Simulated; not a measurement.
# CH5AlOS: single points with varied inputs, part 2 of 2

Gaussian basis; the settings change from run to run.

## 9. r2SCAN/def2-TZVP

Set apart from the defaults: charge +1, multiplicity 2, coordinates scaled by 0.92, high accuracy, the search for lower states set to light.

in.yaml reads:

```yaml
crystal:
  periodic: [false, false, false]
  atoms:
    - {symbol: O, position_ang: [-0.494652, 0.147831, -0.661303]}
    - {symbol: C, position_ang: [0.738925, 0.677943, -0.513377]}
    - {symbol: S, position_ang: [1.557007, -0.404597, 0.434088]}
    - {symbol: Al, position_ang: [-0.412880, -0.991732, 0.760495]}
    - {symbol: H, position_ang: [-1.115663, 0.779966, -0.703702]}
    - {symbol: H, position_ang: [0.642143, 1.577357, -0.076730]}
    - {symbol: H, position_ang: [1.150420, 0.770903, -1.422864]}
    - {symbol: H, position_ang: [-0.799938, -2.350386, 0.404129]}
    - {symbol: H, position_ang: [-1.183941, -0.249878, 1.763441]}
basis:
  gaussian: {orbitals: def2-TZVP}
total_charge: 1
magnetization: {spin_polarized: true, initial_magnetization: 1}
hamiltonian: {xc: {name: r2SCAN}}
accuracy: high
scf: {lower_state_search: light}
```

The run is started by

```bash
$ dft run in.yaml --threads 2 --pin off --events-out ev --progress --plain --max-ram 4352MiB
```

The log of the run:

```text
Functional definition: r2SCAN
  name "r2SCAN"
  cite "Furness, Kaplan, Ning, Perdew & Sun, J. Phys. Chem. Lett. 11, 8208 (2020) doi:10.1021/acs.jpclett.0c02405"
  cite "Furness, Kaplan, Ning, Perdew & Sun, J. Phys. Chem. Lett. 11, 9248 (2020) doi:10.1021/acs.jpclett.0c03077"
  parent r2scan
  parameter k0 = 0.174
  parameter k1 = 0.065
  parameter a1 = 4.9479
  exchange = r2scan_x(k0 = k0, k1 = k1, a1 = a1)
  correlation = r2scan_c
3043 factors; integrals over basis functions are off by at most 3.7e-9 eV
mean field evaluation 1: about -20571.6987 eV, gradient 6.4e1 eV
mean field evaluation 2: about -20520.8937 eV, gradient 1.2e2 eV
mean field evaluation 4: about -20584.4115 eV, gradient 1.8e1 eV
mean field evaluation 8: about -20586.8590 eV, gradient 2.3e-1 eV
mean field evaluation 16: about -20586.8516 eV, gradient 4.0e-4 eV
mean field evaluation 32: about -20585.7658 eV, gradient 1.8e0 eV
mean field -20586.85158329 eV, -756.5528414166 hartree, gradient 6.0e-8 eV, S^2 0.758004; 1 other end points of the search recorded, 0 dependent functions left out
reference -20586.85158675 eV, -756.5528415439 hartree; 24, 23 occupied and 142, 143 virtual orbitals, 3043 factors
Total energy: -20586.85158675 eV, -756.5528415439 hartree
```

It took 27 s on 2 threads of Arm Neoverse V2, shared host; peak memory 0.93 GiB.

⟨S²⟩ 0.758.

## 10. B3LYP/aug-cc-pVDZ

Options: a grid of angular degree 47, D3(BJ) dispersion.

in.yaml reads:

```yaml
crystal:
  periodic: [false, false, false]
  atoms:
    - {symbol: O, position_ang: [-0.537665, 0.160685, -0.718808]}
    - {symbol: C, position_ang: [0.803179, 0.736894, -0.558019]}
    - {symbol: S, position_ang: [1.692399, -0.439780, 0.471834]}
    - {symbol: Al, position_ang: [-0.448782, -1.077970, 0.826625]}
    - {symbol: H, position_ang: [-1.212677, 0.847789, -0.764893]}
    - {symbol: H, position_ang: [0.697981, 1.714519, -0.083403]}
    - {symbol: H, position_ang: [1.250457, 0.837938, -1.546591]}
    - {symbol: H, position_ang: [-0.869498, -2.554767, 0.439270]}
    - {symbol: H, position_ang: [-1.286893, -0.271607, 1.916784]}
basis:
  gaussian: {orbitals: aug-cc-pVDZ, final_grid: {core_spheres: 20, valence_spheres: 16, degree: 47}}
hamiltonian: {xc: {name: B3LYP}, dispersion: d3bj}
output: {forces: true}
```

The command is unchanged.

The log of the run:

```text
Functional definition: B3LYP
  name "B3LYP"
  cite "Stephens, Devlin, Chabalowski & Frisch, J. Phys. Chem. 98, 11623 (1994) doi:10.1021/j100096a001"
  cite "Becke, Phys. Rev. A 38, 3098 (1988) doi:10.1103/PhysRevA.38.3098"
  cite "Lee, Yang & Parr, Phys. Rev. B 37, 785 (1988) doi:10.1103/PhysRevB.37.785"
  cite "Vosko, Wilk & Nusair, Can. J. Phys. 58, 1200 (1980) doi:10.1139/p80-159"
  parameter a0 = 0.2
  parameter ax = 0.72
  parameter ac = 0.81
  exchange = (1 - a0 - ax)*slater_x + ax*b88_x + a0*exact_x
  correlation = (1 - ac)*vwn_rpa_c + ac*lyp_c
1427 factors; integrals over basis functions are off by at most 7.8e-4 eV
mean field evaluation 1: about -20594.6869 eV, gradient 5.0e1 eV
mean field evaluation 2: about -20588.1054 eV, gradient 7.7e1 eV
mean field evaluation 4: about -20600.0345 eV, gradient 3.6e0 eV
mean field evaluation 8: about -20600.0804 eV, gradient 2.9e-1 eV
mean field evaluation 16: about -20600.0807 eV, gradient 1.8e-5 eV
mean field -20600.08065857 eV, -757.0390009664 hartree, gradient 1.8e-5 eV, S^2 0.000000; 0 other end points of the search recorded, 0 dependent functions left out
the calculation of the forces begins
reference -20600.08099379 eV, -757.0390132853 hartree; 24, 24 occupied and 121, 121 virtual orbitals, 1427 factors
Total energy: -20600.44255872 eV, -757.0523005515 hartree
Atom 0 at    -0.537665     0.160685    -0.718808 Å, force    -0.310247    -0.099984    -0.266944 eV/Å
Atom 1 at     0.803179     0.736894    -0.558019 Å, force     0.229325     0.435082    -0.214545 eV/Å
Atom 2 at     1.692399    -0.439780     0.471834 Å, force     0.627420    -0.277822     0.256482 eV/Å
Atom 3 at    -0.448782    -1.077970     0.826625 Å, force    -0.422044    -0.404738     0.389235 eV/Å
Atom 4 at    -1.212677     0.847789    -0.764893 Å, force    -0.156384     0.123802    -0.034525 eV/Å
Atom 5 at     0.697981     1.714519    -0.083403 Å, force    -0.048755     0.187494     0.076748 eV/Å
Atom 6 at     1.250457     0.837938    -1.546591 Å, force     0.067920     0.028354    -0.201658 eV/Å
Atom 7 at    -0.869498    -2.554767     0.439270 Å, force     0.007902    -0.008159    -0.015331 eV/Å
Atom 8 at    -1.286893    -0.271607     1.916784 Å, force     0.004864     0.015970     0.010537 eV/Å
Dipole moment:    -0.301542     0.657929    -0.453469 e Å
```

Wall time 8 s (2 threads of Arm Neoverse V2, shared host); peak memory 0.4 GiB.

Largest force 0.733 eV/Å, dipole 4.10 D.

## 11. The runs in one table

```
             level  charge  multiplicity              geometry  functions  energy (eV)   time
      RPBE/pcseg-2       0             1               relaxed        198   -20600.334  1.4 s
     SPW92/cc-pVTZ      -1             2  shaken, point charge        198   -20510.111    6 s
      wPBEh/6-31G*       0             3               relaxed         78   -20583.502  6.5 s
      wB97/pcseg-2      -1             2               relaxed        198   -20598.844   25 s
    BHLYP/def2-SVP       0             1                shaken         89   -20589.017    6 s
r2SCAN0/def2-TZVPP       1             2                scaled        216   -20580.261   49 s
    wB97X/def2-SVP       0             1               relaxed         89   -20589.703  2.8 s
  r2SCAN/def2-TZVP       1             2                scaled        166   -20586.852   27 s
 B3LYP/aug-cc-pVDZ       0             1               relaxed        145   -20600.443    8 s
```

## 12. Results

This closing draws on all 2 parts.

```
                                         quantity                     value
                                             runs                         9
                                         quickest       RPBE/pcseg-2, 1.4 s
                                          slowest  r2SCAN0/def2-TZVPP, 49 s
spread of total energies, same state and geometry                   10.7 eV
```

r2SCAN0/def2-TZVPP took 34 times as long as RPBE/pcseg-2. The jobs differ in tasks and options as well as level. Total energies at one charge and spin differ by 11 eV between levels, so only differences within one level mean anything. At the PBE0-D4/def2-TZVP geometry and in the same state, runs without warnings or point charges leave forces up to 0.73 eV/Å (B3LYP/aug-cc-pVDZ), against 2.3 eV/Å where the atoms were moved.
